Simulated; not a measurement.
**Cs2HgF4: one candidate structure**

Aim: relax Cs2HgF4 from this start, structure listed in a database for this formula (I4/mmm, No. 139), and see where it ends.

Method: DFT PBE, scalar-relativistic, plane waves, PAW.

### Step 1. Starting point

Symmetry: I4/mmm, No. 139, tetragonal system. Conventional cell: a = 4.652 Å, b = 4.652 Å, c = 14.497 Å, α = 90.00°, β = 90.00°, γ = 90.00°. Around Cs (site symmetry 4mm) lie 9 F at 2.92 to 3.29 Å. Around Hg (site symmetry 4/mmm) lie 6 F at 2.25 to 2.33 Å. Around F (site symmetry 4mm) lie 1 Hg at 2.25 Å and 5 Cs at 2.92 to 3.29 Å. F (site symmetry mmm) is surrounded by 2 Hg at 2.33 Å and 4 Cs at 3.12 Å.

Structure file:

```xyz
7
Lattice="-2.3259 2.3259 7.2483 2.3259 -2.3259 7.2483 2.3259 2.3259 -7.2483" Properties=species:S:1:pos:R:3 pbc="T T T"
Cs    0.0000    0.0000    5.1699
Cs    0.0000    0.0000    9.3267
Hg    0.0000    0.0000    0.0000
F     0.0000    0.0000    2.2522
F     0.0000    0.0000   12.2444
F     2.3259    0.0000    0.0000
F     0.0000    2.3259    0.0000
```

### Step 2. Quick check of gap, pressure and forces

File input.yaml:

```yaml
crystal:
  lattice:
    - [-2.3259237104, 2.3259237104, 7.2483057308]
    - [2.3259237104, -2.3259237104, 7.2483057308]
    - [2.3259237104, 2.3259237104, -7.2483057308]
  atoms:
    - { symbol: Cs, position: [0.35662797, 0.35662797, 0.0] }
    - { symbol: Cs, position: [0.64337203, 0.64337203, 0.0] }
    - { symbol: Hg, position: [0.0, 0.0, 0.0] }
    - { symbol: F, position: [0.1553619, 0.1553619, 0.0] }
    - { symbol: F, position: [0.8446381, 0.8446381, 0.0] }
    - { symbol: F, position: [0.0, 0.5, 0.5] }
    - { symbol: F, position: [0.5, 0.0, 0.5] }
basis:
  ecutwfc: 420
kpoints:
  mp_grid: { grid: [6, 6, 6] }
hamiltonian:
  xc: pbe
scf:
  occupations: { method: gaussian, width: 0.1 }
  lower_state_search: "off"
output:
  forces: true
  stress: true
  eigenvalues: true
```

Command:

```
dft run input.yaml --threads 1 --pin off --max-ram 2560MiB --backend cpu --events-out ev --progress --plain --runs-dir out
```

What it wrote (excerpt; [...] marks lines left out):

```text
[...]
SCF converged after 7 iterations
Free energy (F): -28392.656607 eV
[...]
E sigma→0 (E₀):  -28392.656607 eV
Fermi energy:    5.545987 eV
[...]
--- Forces (eV/Å), atoms counted from 1 ---
  atom   1  Cs     0.00000000     0.00000000    -0.04686732
  atom   2  Cs    -0.00000000    -0.00000000     0.04686732
  atom   3  Hg     0.00000000     0.00000000     0.00000000
  atom   4  F     -0.00000000     0.00000000     0.13606938
  atom   5  F      0.00000000     0.00000000    -0.13606938
  atom   6  F      0.00000000    -0.00000000    -0.00000000
  atom   7  F      0.00000000     0.00000000     0.00000000
[...]
--- Stress (GPa, compression-positive) ---
        2.010897      -0.000000       0.000000
       -0.000000       2.010897       0.000000
        0.000000      -0.000000       1.957472
  P = ⅓ Tr σ = 1.9931 GPa (19.931 kbar)
--- Band table (eV; the first three rows and the last of 30) ---
[...]
```

Run time: 12 s. Hardware: 1 thread of Arm Neoverse V2, shared host; peak memory 0.46 GiB.

From the probe: pressure 2.0 GPa, largest force 0.14 eV/Å, gap on this mesh 2.05 eV. By this gap the next run takes a mesh of 8×8×8 and a smearing of 0.02 eV.

### Step 3. Relaxing cell and atoms

input.yaml, as its differences from that of step 2:

```diff
@@ -16,3 +16,3 @@
 kpoints:
-  mp_grid: { grid: [6, 6, 6] }
+  mp_grid: { grid: [8, 8, 8] }
 hamiltonian:
@@ -20,4 +20,3 @@
 scf:
-  occupations: { method: gaussian, width: 0.1 }
-  lower_state_search: "off"
+  occupations: { method: gaussian, width: 0.02 }
 output:
@@ -26 +25,6 @@
   eigenvalues: true
+relax:
+  adjacent_minimum: "off"
+  f_tol: 0.01
+  max_steps: 80
+  cell: { stress_tol: 0.05 }
```

Command:

```
dft run input.yaml --threads 1 --pin off --max-ram 2560MiB --backend cpu --events-out ev --progress --plain --runs-dir out
```

What it wrote:

```text
Warning: RAYON_NUM_THREADS=1 ignored (pool sized by the plan → 1); use --threads N
basis.fft_grid_basis auto: the FFT boxes are laid along the combinations [[1, 0, 1], [0, 1, 1], [0, 0, 1]] of the cell's own vectors, 4.652, 4.652 and 7.960 Å long. The dense box has 32×32×54 points. Along the cell's own vectors, as sized, it would have 54×54×54, 2.85 times as many. Of the 16 symmetry operations that the crystal satisfies within crystal.symmetry.tolerance (time reversal apart; of a slab, those that keep its plane) the dense box along the cell's own vectors carries 16, and the one as laid loses 12 of those. basis.fft_grid_basis: typed keeps the cell's own vectors: state it where this run's energies or levels are differenced outside the engine with another run's, or held beside a run that keeps those vectors.
Engine: dft, aarch64-unknown-linux-gnu
Pseudopotentials: kind: paw
Pseudopotential: Cs, paw, valence charge 9, recommended cutoff 420 eV (normal), Cs.paw
Pseudopotential: Hg, paw, valence charge 20, recommended cutoff 420 eV (normal), Hg.paw
Pseudopotential: F, paw, valence charge 7, recommended cutoff 420 eV (normal), F.paw
Functional definition: PBE
  parameter kappa = 0.804
  parameter beta = 0.06672455060314922
  exchange = pbe_x(kappa = kappa, mu = beta*pi^2/3)
  correlation = pbe_c(beta = beta)
Crystal: 7 atoms, lattice volume = 156.851 Å³
Basis set: ecut = 420 eV, 3097 PW (Γ), FFT grids on a1+a3, a2+a3, a3, exchange–correlation on 64×64×108 points (8 copies of the dense FFT grid, shifted against one another)
Bands: 40, of which v1, the nominal top of the filled ones, is band 33 counted from 1 (32 counted from 0)
Symmetry: 16 space group operations
Space group: I4/mmm (ITA 139), of the structure as read, at distance tolerance 5.4e-5 Å
k-points: 59 of 512
Non-local potential: Cs, projectors of the file, l = 0: 3, l = 1: 2, l = 2: 2, l = 3: 2
Non-local potential: Hg, projectors of the file, l = 0: 3, l = 1: 2, l = 2: 2, l = 3: 1
Non-local potential: F, projectors of the file, l = 0: 2, l = 1: 2, l = 2: 1
PAW form: soft (Blöchl's): semilocal exchange-correlation on the pseudo side does not see the compensation charge
PAW one-centre angular grid: Cs, 194 points (default); XC on 64 Gauss nodes
PAW one-centre angular grid: Hg, 590 points (default); XC on 64 Gauss nodes
PAW one-centre angular grid: F, 110 points (default); XC on 64 Gauss nodes
Initial density: superposition of atomic densities (neutral atoms: chi_scale 0, normalization atom), corrected by the library's trained network
Initial wavefunctions: pseudopotential atomic-orbital guess
Functional: x = pbe(κ = 0.804, μ = 0.2195149727645171), c = pbe(β = 0.06672455060314922)
SCF iter   1: F=—  HF=-28392.654700 eV  |F-HF|=—  |Δ(HF+E_count)|=         —  Δρ=1.30e-3  dr2=1.78e-3  ethr=1.77e-3  ⟨swp⟩=7.7  Hψ=10130  notcnv=0  defer=2
preconditioner: auto → Resta (q_TF=auto, 2.362 Å⁻¹)  ε∞=3.6  [insulator: Δε(μ)=2.064 eV  Ē_g=13.895 eV  σ=0.020 eV  W_gap=1.00  n_scr=32 (ndim 8)  ℏωp=22.6 eV  f_vac=0.119  D(μ)=0.00/eV (n_scr^D=0)  ε∞_Penn≈3.6]
SCF iter   2: F=—  HF=-28392.656640 eV  |F-HF|=—  |Δ(HF+E_count)|=   1.94e-3  Δρ=6.96e-4  dr2=3.77e-4  ethr=2.70e-6  ⟨swp⟩=2.2  Hψ=4844  notcnv=0  defer=126
SCF iter   3: F=—  HF=-28392.656717 eV  |F-HF|=—  |Δ(HF+E_count)|=   7.72e-5  Δρ=2.87e-4  dr2=8.06e-5  ethr=5.71e-7  ⟨swp⟩=2.0  Hψ=3943  notcnv=0  defer=126
SCF iter   4: F=—  HF=-28392.656526 eV  |F-HF|=—  |Δ(HF+E_count)|=   1.91e-4  Δρ=1.09e-4  dr2=1.77e-5  ethr=1.22e-7  ⟨swp⟩=2.2  Hψ=3310  notcnv=0  defer=126
SCF iter   5: F=—  HF=-28392.656543 eV  |F-HF|=—  |Δ(HF+E_count)|=   1.74e-5  Δρ=3.47e-5  dr2=1.86e-6  ethr=2.68e-8  ⟨swp⟩=2.0  Hψ=3585  notcnv=0  defer=126
SCF iter   6: F=—  HF=-28392.656545 eV  |F-HF|=—  |Δ(HF+E_count)|=   1.78e-6  Δρ=2.85e-5  dr2=8.12e-7  ethr=2.82e-9  ⟨swp⟩=2.0  Hψ=3943  notcnv=0  defer=126
SCF iter   7: F=-28392.656545 eV  HF=-28392.656545 eV  |F-HF|=1.24e-9  |Δ(HF+E_count)|=   1.03e-7  Δρ=6.21e-6  dr2=3.88e-8  ethr=1.52e-10  ⟨swp⟩=8.3  Hψ=10632  notcnv=0
SCF 1 converged in 7 iterations: F = -28392.656545 eV  dr2 = 3.88e-8
relax step   1: F+E_penalty+E_count = -28392.65654501 eV  Δ(F+E_penalty+E_count) = +0.000e0 eV  max|allowed force component| = 1.361e-1 eV/Å  Δτ_max = 0.0000 Å  P = +1.993 GPa  Ω = 156.851 Å³  (7 SCF iters, dr2 threshold 1.00e-7 eV, accepted)
Crystal: 7 atoms, lattice volume = 166.784 Å³
Basis set: ecut = 420 eV, 3273 PW (Γ), FFT grids on a1+a3, a2+a3, a3, exchange–correlation on 64×64×108 points (8 copies of the dense FFT grid, shifted against one another)
Initial density: handed on by an earlier stage of this run
Initial wavefunctions: those handed on with the density
iter 1 solved again at ethr=1.23e-4 eV; its pass at ethr=3.10e-3 eV (dr2=8.09e-2 eV) is discarded
SCF iter   1: F=—  HF=-28392.693300 eV  |F-HF|=—  |Δ(HF+E_count)|=         —  Δρ=6.52e-3  dr2=8.02e-2  ethr=1.23e-4  ⟨swp⟩=2.8  Hψ=13239  notcnv=0
preconditioner: auto → Resta (q_TF=auto, 2.338 Å⁻¹)  ε∞=3.6  [insulator: Δε(μ)=2.051 eV  Ē_g=13.695 eV  σ=0.020 eV  W_gap=1.00  n_scr=32 (ndim 8)  ℏωp=21.9 eV  f_vac=0.134  D(μ)=0.00/eV (n_scr^D=0)  ε∞_Penn≈3.6]
SCF iter   2: F=—  HF=-28392.673114 eV  |F-HF|=—  |Δ(HF+E_count)|=   2.02e-2  Δρ=3.78e-3  dr2=1.08e-2  ethr=1.21e-4  ⟨swp⟩=2.1  Hψ=3561  notcnv=0
SCF iter   3: F=—  HF=-28392.670433 eV  |F-HF|=—  |Δ(HF+E_count)|=   2.68e-3  Δρ=1.43e-3  dr2=3.26e-3  ethr=1.63e-5  ⟨swp⟩=2.0  Hψ=4694  notcnv=0  defer=124
SCF iter   4: F=—  HF=-28392.669520 eV  |F-HF|=—  |Δ(HF+E_count)|=   9.13e-4  Δρ=4.53e-4  dr2=3.61e-4  ethr=4.94e-6  ⟨swp⟩=2.0  Hψ=3818  notcnv=0  defer=124
SCF iter   5: F=—  HF=-28392.669193 eV  |F-HF|=—  |Δ(HF+E_count)|=   3.27e-4  Δρ=3.15e-4  dr2=1.34e-4  ethr=5.48e-7  ⟨swp⟩=2.0  Hψ=3845  notcnv=0  defer=124
SCF iter   6: F=—  HF=-28392.669180 eV  |F-HF|=—  |Δ(HF+E_count)|=   1.29e-5  Δρ=7.64e-5  dr2=6.21e-6  ethr=2.03e-7  ⟨swp⟩=2.0  Hψ=3939  notcnv=0  defer=124
SCF iter   7: F=-28392.669183 eV  HF=-28392.669183 eV  |F-HF|=3.17e-7  |Δ(HF+E_count)|=   3.22e-6  Δρ=1.50e-5  dr2=2.78e-7  ethr=1.06e-9  ⟨swp⟩=8.1  Hψ=11895  notcnv=0
SCF 2 converged in 7 iterations: F = -28392.669183 eV  dr2 = 2.78e-7
relax step   2: F+E_penalty+E_count = -28392.66918337 eV  Δ(F+E_penalty+E_count) = -1.264e-2 eV  max|allowed force component| = 1.311e-1 eV/Å  Δτ_max = 0.0334 Å  P = -0.621 GPa  Ω = 166.784 Å³  energy of the carried Pulay correction = -1.895e-2 eV  (7 SCF iters, dr2 threshold 7.00e-7 eV, accepted)
Crystal: 7 atoms, lattice volume = 164.414 Å³
Basis set: ecut = 420 eV, 3233 PW (Γ), FFT grids on a1+a3, a2+a3, a3, exchange–correlation on 64×64×108 points (8 copies of the dense FFT grid, shifted against one another)
iter 1 solved again at ethr=6.63e-5 eV; its pass at ethr=3.10e-3 eV (dr2=4.37e-2 eV) is discarded
SCF iter   1: F=—  HF=-28392.697450 eV  |F-HF|=—  |Δ(HF+E_count)|=         —  Δρ=4.19e-3  dr2=4.43e-2  ethr=6.63e-5  ⟨swp⟩=2.7  Hψ=11287  notcnv=0
preconditioner: auto → Resta (q_TF=auto, 2.343 Å⁻¹)  ε∞=3.6  [insulator: Δε(μ)=2.103 eV  Ē_g=13.733 eV  σ=0.020 eV  W_gap=1.00  n_scr=32 (ndim 8)  ℏωp=22.1 eV  f_vac=0.130  D(μ)=0.00/eV (n_scr^D=0)  ε∞_Penn≈3.6]
SCF iter   2: F=—  HF=-28392.687223 eV  |F-HF|=—  |Δ(HF+E_count)|=   1.02e-2  Δρ=2.23e-3  dr2=7.76e-3  ethr=6.63e-5  ⟨swp⟩=3.1  Hψ=4480  notcnv=0
SCF iter   3: F=—  HF=-28392.685275 eV  |F-HF|=—  |Δ(HF+E_count)|=   1.95e-3  Δρ=1.14e-3  dr2=2.46e-3  ethr=1.18e-5  ⟨swp⟩=2.2  Hψ=4379  notcnv=0
SCF iter   4: F=—  HF=-28392.684693 eV  |F-HF|=—  |Δ(HF+E_count)|=   5.82e-4  Δρ=2.74e-4  dr2=1.20e-4  ethr=3.72e-6  ⟨swp⟩=2.1  Hψ=4020  notcnv=0
SCF iter   5: F=—  HF=-28392.684447 eV  |F-HF|=—  |Δ(HF+E_count)|=   2.46e-4  Δρ=1.59e-4  dr2=4.18e-5  ethr=1.82e-7  ⟨swp⟩=2.0  Hψ=4475  notcnv=0  defer=1
SCF iter   6: F=—  HF=-28392.684444 eV  |F-HF|=—  |Δ(HF+E_count)|=   2.96e-6  Δρ=4.29e-5  dr2=2.02e-6  ethr=6.33e-8  ⟨swp⟩=2.3  Hψ=3464  notcnv=0  defer=1
SCF iter   7: F=-28392.684447 eV  HF=-28392.684447 eV  |F-HF|=1.22e-7  |Δ(HF+E_count)|=   2.28e-6  Δρ=8.57e-6  dr2=9.90e-8  ethr=1.06e-9  ⟨swp⟩=7.6  Hψ=10046  notcnv=0
SCF 3 converged in 7 iterations: F = -28392.684447 eV  dr2 = 9.90e-8
relax step   3: F+E_penalty+E_count = -28392.68444673 eV  Δ(F+E_penalty+E_count) = -1.526e-2 eV  max|allowed force component| = 5.757e-2 eV/Å  Δτ_max = 0.0441 Å  P = -0.096 GPa  Ω = 164.414 Å³  energy of the carried Pulay correction = -1.454e-2 eV  (7 SCF iters, dr2 threshold 7.00e-7 eV, accepted)
[... from here on, the SCF cycles and remarks between the steps are left out ...]
relax step   4: F+E_penalty+E_count = -28392.68583631 eV  Δ(F+E_penalty+E_count) = -1.390e-3 eV  max|allowed force component| = 1.229e-2 eV/Å  Δτ_max = 0.0056 Å  P = +0.030 GPa  Ω = 164.088 Å³  energy of the carried Pulay correction = -1.392e-2 eV  (5 SCF iters, dr2 threshold 2.54e-7 eV, accepted)
relax step   5: F+E_penalty+E_count = -28392.68591687 eV  Δ(F+E_penalty+E_count) = -8.057e-5 eV  max|allowed force component| = 4.320e-3 eV/Å  Δτ_max = 0.0013 Å  P = +0.032 GPa  Ω = 164.186 Å³  energy of the carried Pulay correction = -1.411e-2 eV  (6 SCF iters, dr2 threshold 2.21e-8 eV, accepted)
relax step   6: F+E_penalty+E_count = -28392.68566409 eV  Δ(F+E_penalty+E_count) = +2.528e-4 eV  max|allowed force component| = 2.621e-3 eV/Å  Δτ_max = 0.0037 Å  P = +0.007 GPa  Ω = 164.406 Å³  energy of the carried Pulay correction = -1.452e-2 eV  (7 SCF iters, dr2 threshold 1.07e-8 eV, accepted)
relax step   7: F+E_penalty+E_count = -28392.70582966 eV  Δ(F+E_penalty+E_count) = -2.017e-2 eV  max|allowed force component| = 2.243e-3 eV/Å  Δτ_max = 0.0000 Å  P = +0.241 GPa  Ω = 164.406 Å³  stress off target by 2.69e-1 GPa  SCF on the basis re-selected at this cell (its energy is not comparable with the rows above)  (7 SCF iters)
relax step   8: F+E_penalty+E_count = -28392.70479896 eV  Δ(F+E_penalty+E_count) = +1.031e-3 eV  max|allowed force component| = 4.679e-3 eV/Å  Δτ_max = 0.0046 Å  P = +0.040 GPa  Ω = 165.537 Å³  energy of the carried Pulay correction = -2.178e-3 eV  (6 SCF iters, dr2 threshold 1.81e-7 eV, accepted)
relax step   9: F+E_penalty+E_count = -28392.70701687 eV  Δ(F+E_penalty+E_count) = -2.218e-3 eV  max|allowed force component| = 4.659e-3 eV/Å  Δτ_max = 0.0000 Å  P = +0.051 GPa  Ω = 165.537 Å³  stress off target by 6.31e-2 GPa  SCF on the basis re-selected at this cell (its energy is not comparable with the rows above)  (7 SCF iters)
relax step  10: F+E_penalty+E_count = -28392.70641343 eV  Δ(F+E_penalty+E_count) = +6.034e-4 eV  max|allowed force component| = 1.436e-3 eV/Å  Δτ_max = 0.0031 Å  P = +0.003 GPa  Ω = 165.911 Å³  energy of the carried Pulay correction = -7.092e-4 eV  (7 SCF iters, dr2 threshold 9.96e-9 eV, accepted)
iter 1 solved again at ethr=2.02e-7 eV; its pass at ethr=3.10e-3 eV (dr2=1.33e-4 eV) is discarded
SCF iter   1: F=—  HF=-28392.707026 eV  |F-HF|=—  |Δ(HF+E_count)|=         —  Δρ=6.59e-5  dr2=2.65e-7  ethr=2.02e-7  ⟨swp⟩=3.2  Hψ=17182  notcnv=0
preconditioner: auto → Resta (q_TF=auto, 2.340 Å⁻¹)  ε∞=3.6  [insulator: Δε(μ)=2.147 eV  Ē_g=13.694 eV  σ=0.020 eV  W_gap=1.00  n_scr=32 (ndim 8)  ℏωp=22.0 eV  f_vac=0.135  D(μ)=0.00/eV (n_scr^D=0)  ε∞_Penn≈3.6]
SCF iter   2: F=—  HF=-28392.707053 eV  |F-HF|=—  |Δ(HF+E_count)|=   2.71e-5  Δρ=3.32e-5  dr2=1.11e-7  ethr=4.02e-10  ⟨swp⟩=2.1  Hψ=4252  notcnv=0
SCF iter   3: F=—  HF=-28392.707125 eV  |F-HF|=—  |Δ(HF+E_count)|=   7.20e-5  Δρ=1.56e-5  dr2=1.68e-8  ethr=1.68e-10  ⟨swp⟩=2.0  Hψ=3950  notcnv=0
SCF iter   4: F=—  HF=-28392.707145 eV  |F-HF|=—  |Δ(HF+E_count)|=   2.01e-5  Δρ=1.52e-6  dr2=2.24e-9  ethr=2.55e-11  ⟨swp⟩=2.0  Hψ=3972  notcnv=0
SCF iter   5: F=—  HF=-28392.707146 eV  |F-HF|=—  |Δ(HF+E_count)|=   1.43e-8  Δρ=4.65e-7  dr2=2.72e-10  ethr=3.39e-12  ⟨swp⟩=2.1  Hψ=4061  notcnv=0
SCF iter   6: F=-28392.707146 eV  HF=-28392.707146 eV  |F-HF|=3.46e-10  |Δ(HF+E_count)|=   3.27e-9  Δρ=1.27e-7  dr2=3.62e-11  ethr=1.00e-12  ⟨swp⟩=4.2  Hψ=8099  notcnv=0
SCF 11 converged in 6 iterations: F = -28392.707146 eV  dr2 = 3.62e-11
relax step  11: F+E_penalty+E_count = -28392.70714551 eV  Δ(F+E_penalty+E_count) = -7.321e-4 eV  max|allowed force component| = 1.452e-3 eV/Å  Δτ_max = 0.0000 Å  P = +0.006 GPa  Ω = 165.911 Å³  stress off target by 7.47e-3 GPa  SCF on the basis re-selected at this cell (its energy is not comparable with the rows above)  (6 SCF iters)
basis re-selected at this cell: Δ(F+E_penalty+E_count) = -7.321e-4 eV, ΔP = +0.002 GPa vs the last step (what re-selecting the basis moved, of the pressure what is left beyond the Pulay correction that the steps carried, after the strain that the cell walked since its last selection, with what the two solves' SCF thresholds leave and, on support functions, any second-order correction that the steps lacked; it is no measure of the basis error at this ecutwfc). This SCF's stress stands 7.47e-3 GPa from its target on what of the cell is left free (relax.cell.stress_tol is 5.00e-2 GPa) and its largest allowed force component is 1.45e-3 eV/Å (relax.f_tol is 1.00e-2 eV/Å): within both
SCF converged after 6 iterations
Free energy (F): -28392.707146 eV
Harris-Foulkes:  -28392.707146 eV  (|F-HF|=3.46e-10)
Internal energy: -28392.707146 eV  (E = F + TS)
E sigma→0 (E₀):  -28392.707146 eV
Fermi energy:    4.819403 eV
--- Per-component energies (eV) ---
  E_band       = -737.626339
  E_kinetic    = 1710.410787
  E_local      = -8016.822032  (includes V_loc(G=0)·N_el)
  E_nonlocal   = 430.442866
  E_hartree    = 3403.121788
  E_xc         = -887.871365
  E_vxc        = -923.573986  (∫ρ·V_xc dr)
  E_paw        = -20878.995148  (= ΣΔE_a)
  E_vpaw       = -744.336649  (= ΣTr[D̂ρ^β])
  E_aug_tail   = 0.009218  (compensation charges beyond the density's cutoff)
  E_ewald      = -4153.003261
  E_smearing   = -0.000000  (= −TS)
  E_closure    = 0.000000  (closes the sum)
  Σ components = -28392.707146   (vs F -28392.707146, Δ=0.00e0)
--- Forces (eV/Å), atoms counted from 1 ---
  atom   1  Cs     0.00000000    -0.00000000     0.00029751
  atom   2  Cs    -0.00000000     0.00000000    -0.00029751
  atom   3  Hg     0.00000000     0.00000000     0.00000000
  atom   4  F     -0.00000000    -0.00000000    -0.00145158
  atom   5  F      0.00000000    -0.00000000     0.00145158
  atom   6  F      0.00000000    -0.00000000    -0.00000000
  atom   7  F      0.00000000     0.00000000     0.00000000
  max |Σ_I F_I| component: 4.34e-19 eV/Å
--- Stress (GPa, compression-positive) ---
        0.007468      -0.000000       0.000000
       -0.000000       0.007468      -0.000000
        0.000000      -0.000000       0.002114
  P = ⅓ Tr σ = 0.0057 GPa (0.057 kbar)
--- Band table (eV; the first three rows and the last of 59) ---
  k-point 0: bands = ["-108.1541", "-56.6875", "-56.6849", "-56.6849", "-16.9506", "-16.7527", "-16.5853", "-16.5232", "-15.3415", "-15.3030", "-2.6287", "-2.2415", "-2.2415", "-2.1928", "-2.1928", "-1.9995", "-0.9276", "-0.3444", "-0.3444", "-0.2295", "0.1424", "0.8369", "0.8369", "1.1399", "1.8475", "1.9320", "1.9320", "2.1380", "2.1669", "2.2115", "2.2115", "2.4248", "2.4248", "5.8927", "9.7514", "10.1796", "10.5879", "11.0993", "11.5473", "12.0929"]
  k-point 1: bands = ["-108.1541", "-56.6875", "-56.6849", "-56.6849", "-16.9252", "-16.7548", "-16.5832", "-16.5225", "-15.3421", "-15.3127", "-2.6395", "-2.3039", "-2.2236", "-2.2020", "-2.1999", "-1.9937", "-0.9633", "-0.4243", "-0.4149", "-0.3634", "-0.2768", "0.3628", "1.1977", "1.4569", "1.9134", "1.9305", "1.9799", "2.0523", "2.1403", "2.2663", "2.3866", "2.4266", "2.7209", "6.2048", "9.9120", "10.3183", "10.8985", "11.3130", "11.6558", "12.1424"]
  k-point 2: bands = ["-108.1541", "-56.6875", "-56.6849", "-56.6849", "-16.8621", "-16.7596", "-16.5804", "-16.5235", "-15.3392", "-15.3340", "-2.6743", "-2.4485", "-2.2564", "-2.2518", "-2.2253", "-1.9864", "-1.0982", "-1.0386", "-0.5234", "-0.4146", "-0.4007", "-0.2655", "1.3245", "1.9138", "1.9494", "2.0491", "2.0897", "2.1435", "2.1869", "2.3307", "2.4414", "2.7258", "3.2739", "6.9973", "10.2460", "10.5606", "11.3143", "11.5400", "11.8227", "12.0090"]
  k-point 58: bands = ["-108.1541", "-56.6875", "-56.6849", "-56.6849", "-16.9333", "-16.7527", "-16.5785", "-16.5557", "-15.3180", "-15.3178", "-2.3576", "-2.3391", "-2.3391", "-2.2670", "-2.0821", "-2.0821", "-1.0037", "-0.3596", "-0.3596", "-0.2295", "0.1424", "0.8475", "0.8475", "1.4584", "1.8500", "1.8829", "1.8829", "1.9060", "2.0151", "2.2676", "2.2676", "2.4078", "2.4078", "6.2486", "9.1967", "9.8506", "10.8363", "11.6522", "11.7307", "11.7307"]
--- Relaxed structure (8 steps of the walk, 8 accepted, 3 SCFs on fresh bases) ---
  F+E_penalty+E_count = -28392.70714551 eV   max|allowed force component| = 1.452e-3 eV/Å   (the final SCF, on the basis selected at the relaxed cell)
  cell:  # Å, volume = 165.9113 Å³
    - [-2.3831473286534366, 2.3831473286534366, 7.303218196724586]
    - [2.3831473286534366, -2.3831473286534366, 7.303218196724586]
    - [2.3831473286534366, 2.3831473286534366, -7.303218196724586]
  atoms:
    - { symbol: Cs, position: [0.35782077780217025, 0.35782077780217025, 5.745369914479193e-33] }
    - { symbol: Cs, position: [0.64217922219783, 0.64217922219783, 6.113879614649168e-33] }
    - { symbol: Hg, position: [1.2874571425641822e-19, 1.287457142564163e-19, -1.9459062172248576e-33] }
    - { symbol: F, position: [0.15423558704167784, 0.15423558704167784, -1.9716458102280136e-33] }
    - { symbol: F, position: [0.8457644129583224, 0.8457644129583224, -1.245076656426257e-33] }
    - { symbol: F, position: [1.2874571425641875e-19, 0.49999999999999994, 0.49999999999999994] }
    - { symbol: F, position: [0.49999999999999994, 1.2874571425641636e-19, 0.49999999999999994] }
```

Run time: 4.7 min. Hardware: 1 thread of Arm Neoverse V2, shared host; peak memory 0.59 GiB.

Relaxation path:

| step | energy from step 1 (eV/cell) | largest force component (eV/Å) | pressure (GPa) | volume (Å³) |
| --- | --- | --- | --- | --- |
| 1 | 0.0000 | 0.1361 | 1.99 | 156.85 |
| 2 | -0.0126 | 0.1311 | -0.62 | 166.78 |
| 3 | -0.0279 | 0.0576 | -0.10 | 164.41 |
| 4 | -0.0293 | 0.0123 | 0.03 | 164.09 |
| 5 | -0.0294 | 0.0043 | 0.03 | 164.19 |
| 6 | -0.0291 | 0.0026 | 0.01 | 164.41 |
| 7 | -0.0493 | 0.0022 | 0.24 | 164.41 |
| 8 | -0.0483 | 0.0047 | 0.04 | 165.54 |
| 9 | -0.0505 | 0.0047 | 0.05 | 165.54 |
| 10 | -0.0499 | 0.0014 | 0.00 | 165.91 |
| 11 | -0.0506 | 0.0015 | 0.01 | 165.91 |

Step 1 is the start. Steps 7, 9, 11 each repeat the geometry before them on a plane-wave basis chosen anew, so the energy can jump there without any move.

Lengths and angles in the start's conventional setting:

|  | before | after | change |
| --- | --- | --- | --- |
| a (Å) | 4.652 | 4.766 | +2.5 % |
| b (Å) | 4.652 | 4.766 | +2.5 % |
| c (Å) | 14.497 | 14.606 | +0.8 % |
| volume (Å³/atom) | 22.41 | 23.70 | +5.8 % |
| shortest distance (Å) | 2.252 | 2.253 | 0.0 % |
| space group (0.01 Å) | I4/mmm | I4/mmm | same |

The run keeps the 16 symmetry operations of the start, so it could not have lowered the symmetry.

(Continued in part 2 of 2.)
